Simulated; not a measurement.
# AsH3Se (quintet): one geometry, many settings

What do other methods and options give for AsH3Se (quintet) at this geometry, and how long do they take?

Computed with an electronic-structure code, Gaussian basis. Level: the settings change from run to run.

35 further runs of the same task are left out: 23 that didn't finish, 12 set aside as unsound or not needed.

**1. The system**

The geometry is a PBE0/def2-TZVP stationary point (not a proven minimum) of the parent state, kept for this charge and spin. No spin-orbit coupling is included. 

5 atoms, charge 0, spin multiplicity 5.

Atoms are counted from 1 here; the program's logs count them from 0.

Bond lengths: As1–Se2 2.657 Å, As1–H3 1.557 Å, As1–H4 1.513 Å, Se2–H5 1.468 Å. Angles: Se2–As1–H3 169.2°, Se2–As1–H4 95.4°, H3–As1–H4 95.4°, As1–Se2–H5 89.3°.

Geometry (Å):

```tsv
atom	x (Å)	y (Å)	z (Å)
As1	0.00000	0.03368	1.34284
Se2	0.00000	-0.03616	-1.31315
H3	0.00000	0.36546	2.86370
H4	0.00000	-1.46839	1.52377
H5	0.00000	1.43155	-1.33275
```

**2. MP2 on ROHF/cc-pVDZ**

in.yaml reads:

```yaml
crystal:
  periodic: [false, false, false]
  atoms:
    - {symbol: As, position_ang: [0.000000, 0.033685, 1.342836]}
    - {symbol: Se, position_ang: [0.000000, -0.036157, -1.313151]}
    - {symbol: H, position_ang: [0.000000, 0.365459, 2.863701]}
    - {symbol: H, position_ang: [0.000000, -1.468395, 1.523770]}
    - {symbol: H, position_ang: [0.000000, 1.431545, -1.332750]}
basis:
  gaussian: {orbitals: cc-pVDZ}
magnetization: {spin_polarized: false, initial_magnetization: 4}
hamiltonian: {pseudopotentials: {relativity: none}}
correlation: {method: mp2, electrons: valence}
output: {forces: true}
```

Run with:

```bash
dft run in.yaml --threads 1 --pin off --events-out ev --progress --plain --max-ram 2393MiB
```

Standard output, cut to the lines that bear on the results:

```text
Functional definition: HF
  name "HF"
  cite "Fock, Z. Phys. 61, 126 (1930) doi:10.1007/BF01340294"
  parent pbe
[...]
789 factors; integrals over basis functions are off by at most 1.2e-3 eV
[...]
mean field -126137.95852172 eV, -4635.4844762941 hartree, gradient 2.6e-6 eV, S^2 6.000000; 4 other end points of the search recorded, 0 dependent functions left out
[...]
18 core orbitals not correlated: weight in the atoms' cores, before any rotation towards them, 1.000 or more for the frozen orbitals, at most 0.000 for the correlated occupied ones
reference -126137.95852172 eV, -4635.4844762941 hartree; 19, 15 occupied and 32, 36 virtual orbitals, 789 factors
second order -6.39656269 eV of doubles, -0.18595457 eV of singles
[...]
Total energy: -126144.54103899 eV, -4635.7263793419 hartree
Atom 0 at     0.000000     0.033685     1.342836 Å, force     0.000000     0.295219     1.307955 eV/Å
Atom 1 at     0.000000    -0.036157    -1.313151 Å, force    -0.000000    -6.583044    -1.127688 eV/Å
Atom 2 at     0.000000     0.365459     2.863701 Å, force     0.000000    -0.066611    -0.399305 eV/Å
Atom 3 at     0.000000    -1.468395     1.523770 Å, force    -0.000000     0.034877    -0.078793 eV/Å
Atom 4 at     0.000000     1.431545    -1.332750 Å, force     0.000000     6.319559     0.297832 eV/Å
Dipole moment:    -0.000000    -0.382337     0.459960 e Å
```

It took 44 s on 1 thread of Intel Xeon at 2.50GHz, shared host.

**3. CCSD on UHF/6-31G**

in.yaml: that of step 2 with these lines changed.

```diff
@@ -9,6 +9,4 @@
 basis:
-  gaussian: {orbitals: cc-pVDZ}
-magnetization: {spin_polarized: false, initial_magnetization: 4}
-hamiltonian: {pseudopotentials: {relativity: none}}
-correlation: {method: mp2, electrons: valence}
-output: {forces: true}
+  gaussian: {orbitals: 6-31G, point_charges: [{charge: 1.00, position_ang: [3.423, -0.875, -0.634]}]}
+magnetization: {spin_polarized: true, initial_magnetization: 4}
+correlation: {method: ccsd, electrons: valence}
```

The command is unchanged.

Standard output, cut to the lines that bear on the results:

```text
Functional definition: HF
  name "HF"
  cite "Fock, Z. Phys. 61, 126 (1930) doi:10.1007/BF01340294"
  parent pbe
[...]
603 factors; integrals over basis functions are off by at most 6.2e-4 eV
[...]
a density is far from that of the atoms, so the factors are made again for it
643 factors; integrals over basis functions are off by at most 1.6e-4 eV
[...]
mean field -126119.63594753 eV, -4634.8111341121 hartree, gradient 7.9e-6 eV, S^2 6.025950; 4 other end points of the search recorded, 0 dependent functions left out
determinant -126119.63594753 eV, -4634.8111341121 hartree, with singles and doubles -126129.85955340 eV, -4635.1868446980 hartree
determinant -126118.18158679 eV, -4634.7576873408 hartree, with singles and doubles -126128.42234917 eV, -4635.1340284167 hartree
18 core orbitals not correlated: weight in the atoms' cores, before any rotation towards them, 1.000 or more for the frozen orbitals, at most 0.000 for the correlated occupied ones
reference -126119.63594753 eV, -4634.8111341121 hartree; 19, 15 occupied and 27, 31 virtual orbitals, 643 factors
second order -10.06120313 eV of doubles, -0.00000000 eV of singles
cycle   1  -10.22137224 eV  change    2.2e-3 eV  update   1.9e-3
[...]
cycle   8  -10.22221103 eV  change   -1.8e-5 eV  update   1.5e-5
Total energy: -126129.85815856 eV, -4635.1867934385 hartree
```

It took 84 s on 1 thread of Intel Xeon at 2.50GHz, shared host.

From the report: ⟨S²⟩ of the determinant 6.026 (pure quintet: 6.00); correlation -10.2222 eV; T1 0.011; largest double amplitude 0.05.

**4. BCCD on UHF/STO-3G**

in.yaml: that of step 3 with these lines changed.

```diff
@@ -9,4 +9,5 @@
 basis:
-  gaussian: {orbitals: 6-31G, point_charges: [{charge: 1.00, position_ang: [3.423, -0.875, -0.634]}]}
+  gaussian: {orbitals: STO-3G, point_charges: [{charge: 1.00, position_ang: [4.911, 0.554, 0.433]}]}
 magnetization: {spin_polarized: true, initial_magnetization: 4}
-correlation: {method: ccsd, electrons: valence}
+correlation: {method: bccd, electrons: valence}
+accuracy: high
```

The command is unchanged.

Standard output, cut to the lines that bear on the results:

```text
Functional definition: HF
  name "HF"
  cite "Fock, Z. Phys. 61, 126 (1930) doi:10.1007/BF01340294"
  parent pbe
[...]
512 factors; integrals over basis functions are off by at most 8.7e-9 eV
[...]
mean field -124742.84683792 eV, -4584.2150675553 hartree, gradient 1.2e-8 eV, S^2 6.018490; 7 other end points of the search recorded, 0 dependent functions left out
determinant -124742.84683792 eV, -4584.2150675553 hartree, with singles and doubles -124744.08050558 eV, -4584.2604040055 hartree
determinant -124741.41607544 eV, -4584.1624880037 hartree, with singles and doubles -124742.76815390 eV, -4584.2121759709 hartree
determinant -124741.38300633 eV, -4584.1612727365 hartree, with singles and doubles -124743.21305283 eV, -4584.2285257048 hartree
determinant -124740.69273036 eV, -4584.1359055625 hartree, with singles and doubles -124742.07079050 eV, -4584.1865483384 hartree
determinant -124740.68316393 eV, -4584.1355540027 hartree, with singles and doubles -124742.64002766 eV, -4584.2074674182 hartree
determinant -124740.52837264 eV, -4584.1298655274 hartree, with singles and doubles -124741.81760589 eV, -4584.1772439757 hartree
determinant -124740.06236633 eV, -4584.1127401116 hartree, with singles and doubles -124741.89268931 eV, -4584.1800032404 hartree
18 core orbitals not correlated: weight in the atoms' cores, before any rotation towards them, 1.000 or more for the frozen orbitals, at most 0.000 for the correlated occupied ones
reference -124742.84683792 eV, -4584.2150675553 hartree; 19, 15 occupied and 2, 6 virtual orbitals, 512 factors
second order -0.77002018 eV of doubles, -0.00000000 eV of singles
cycle   1  -1.23506963 eV  change   -1.4e-3 eV  update   3.3e-3
[...]
cycle  26  -1.23528881 eV  change   -1.9e-9 eV  update   2.4e-9
Total energy: -124744.08212673 eV, -4584.2604635816 hartree
```

It took 16 s on 1 thread of Intel Xeon at 2.50GHz, shared host.

From the report: ⟨S²⟩ of the determinant 6.018 (pure quintet: 6.00); correlation -1.2353 eV; largest double amplitude 0.05.

**5. NEVPT2(8,7)/cc-pVDZ**

in.yaml: that of step 4 with these lines changed.

```diff
@@ -9,5 +9,7 @@
 basis:
-  gaussian: {orbitals: STO-3G, point_charges: [{charge: 1.00, position_ang: [4.911, 0.554, 0.433]}]}
-magnetization: {spin_polarized: true, initial_magnetization: 4}
-correlation: {method: bccd, electrons: valence}
+  gaussian: {orbitals: cc-pVDZ}
+magnetization: {spin_polarized: false, initial_magnetization: 4}
+correlation: {method: sc_nevpt2, electrons: outside_noble_gas, active_space: {window: {electrons: 8, orbitals: 7}}}
 accuracy: high
+scf: {lower_state_search: full}
+output: {forces: true}
```

Same command.

Standard output, cut to the lines that bear on the results:

```text
Functional definition: HF
  name "HF"
  cite "Fock, Z. Phys. 61, 126 (1930) doi:10.1007/BF01340294"
  parent pbe
[...]
1438 factors; integrals over basis functions are off by at most 4.6e-9 eV
[...]
mean field -126137.95880622 eV, -4635.4844867494 hartree, gradient 2.1e-8 eV, S^2 6.000000; 9 other end points of the search recorded, 0 dependent functions left out
reference -126137.95880622 eV, -4635.4844867494 hartree; 37, 33 occupied and 32, 36 virtual orbitals, 1438 factors
state -126138.50819145 eV, -4635.5046762842 hartree
state -126138.50819145 eV, -4635.5046762842 hartree; corrected -126143.63209305 eV, -4635.6929761946 hartree
state -126138.45094294 eV, -4635.5025724400 hartree
state -126138.45094294 eV, -4635.5025724400 hartree; corrected -126143.61146586 eV, -4635.6922181595 hartree
state -126138.50819145 eV, -4635.5046762842 hartree; corrected -126143.63209305 eV, -4635.6929761946 hartree
[...]
Total energy: -126143.63209305 eV, -4635.6929761946 hartree
Atom 0 at     0.000000     0.033685     1.342836 Å, force    -0.000000     0.290805     0.954682 eV/Å
Atom 1 at     0.000000    -0.036157    -1.313151 Å, force     0.000000    -6.689271    -1.265386 eV/Å
Atom 2 at     0.000000     0.365459     2.863701 Å, force    -0.000000    -0.003709     0.084639 eV/Å
Atom 3 at     0.000000    -1.468395     1.523770 Å, force     0.000000    -0.000176    -0.068427 eV/Å
Atom 4 at     0.000000     1.431545    -1.332750 Å, force    -0.000000     6.402352     0.294493 eV/Å
Dipole moment:    -0.000000    -0.382192     0.453197 e Å
```

Wall time 1.9 min (1 thread of Intel Xeon at 2.50GHz, shared host); peak memory 0.39 GiB.

From the report: 75 determinants; active occupations 2.00, 1.97, 1.00, 1.00, 1.00, 1.00, 0.03.

**6. All runs side by side**

```tsv
level	correlated	functions	energy (eV)	time
MP2 on ROHF/cc-pVDZ	valence	69	-126144.5410	44 s
CCSD on UHF/6-31G (beside a point charge)	valence	64	-126129.8582	84 s
BCCD on UHF/STO-3G (beside a point charge)	valence	39	-124744.0821	16 s
NEVPT2(8,7)/cc-pVDZ	outside noble gas	69	-126143.6321	1.9 min
```

**7. Results**

| quantity | value |
| --- | --- |
| runs | 4 |
| quickest | BCCD on UHF/STO-3G (beside a point charge), 16 s |
| slowest | NEVPT2(8,7)/cc-pVDZ, 1.9 min |

What this shows: Total energies in different bases, with other cores or another treatment of relativity can't be set against each other. NEVPT2(8,7)/cc-pVDZ took 7 times as long as BCCD on UHF/STO-3G (beside a point charge); the jobs differ in more than the method.
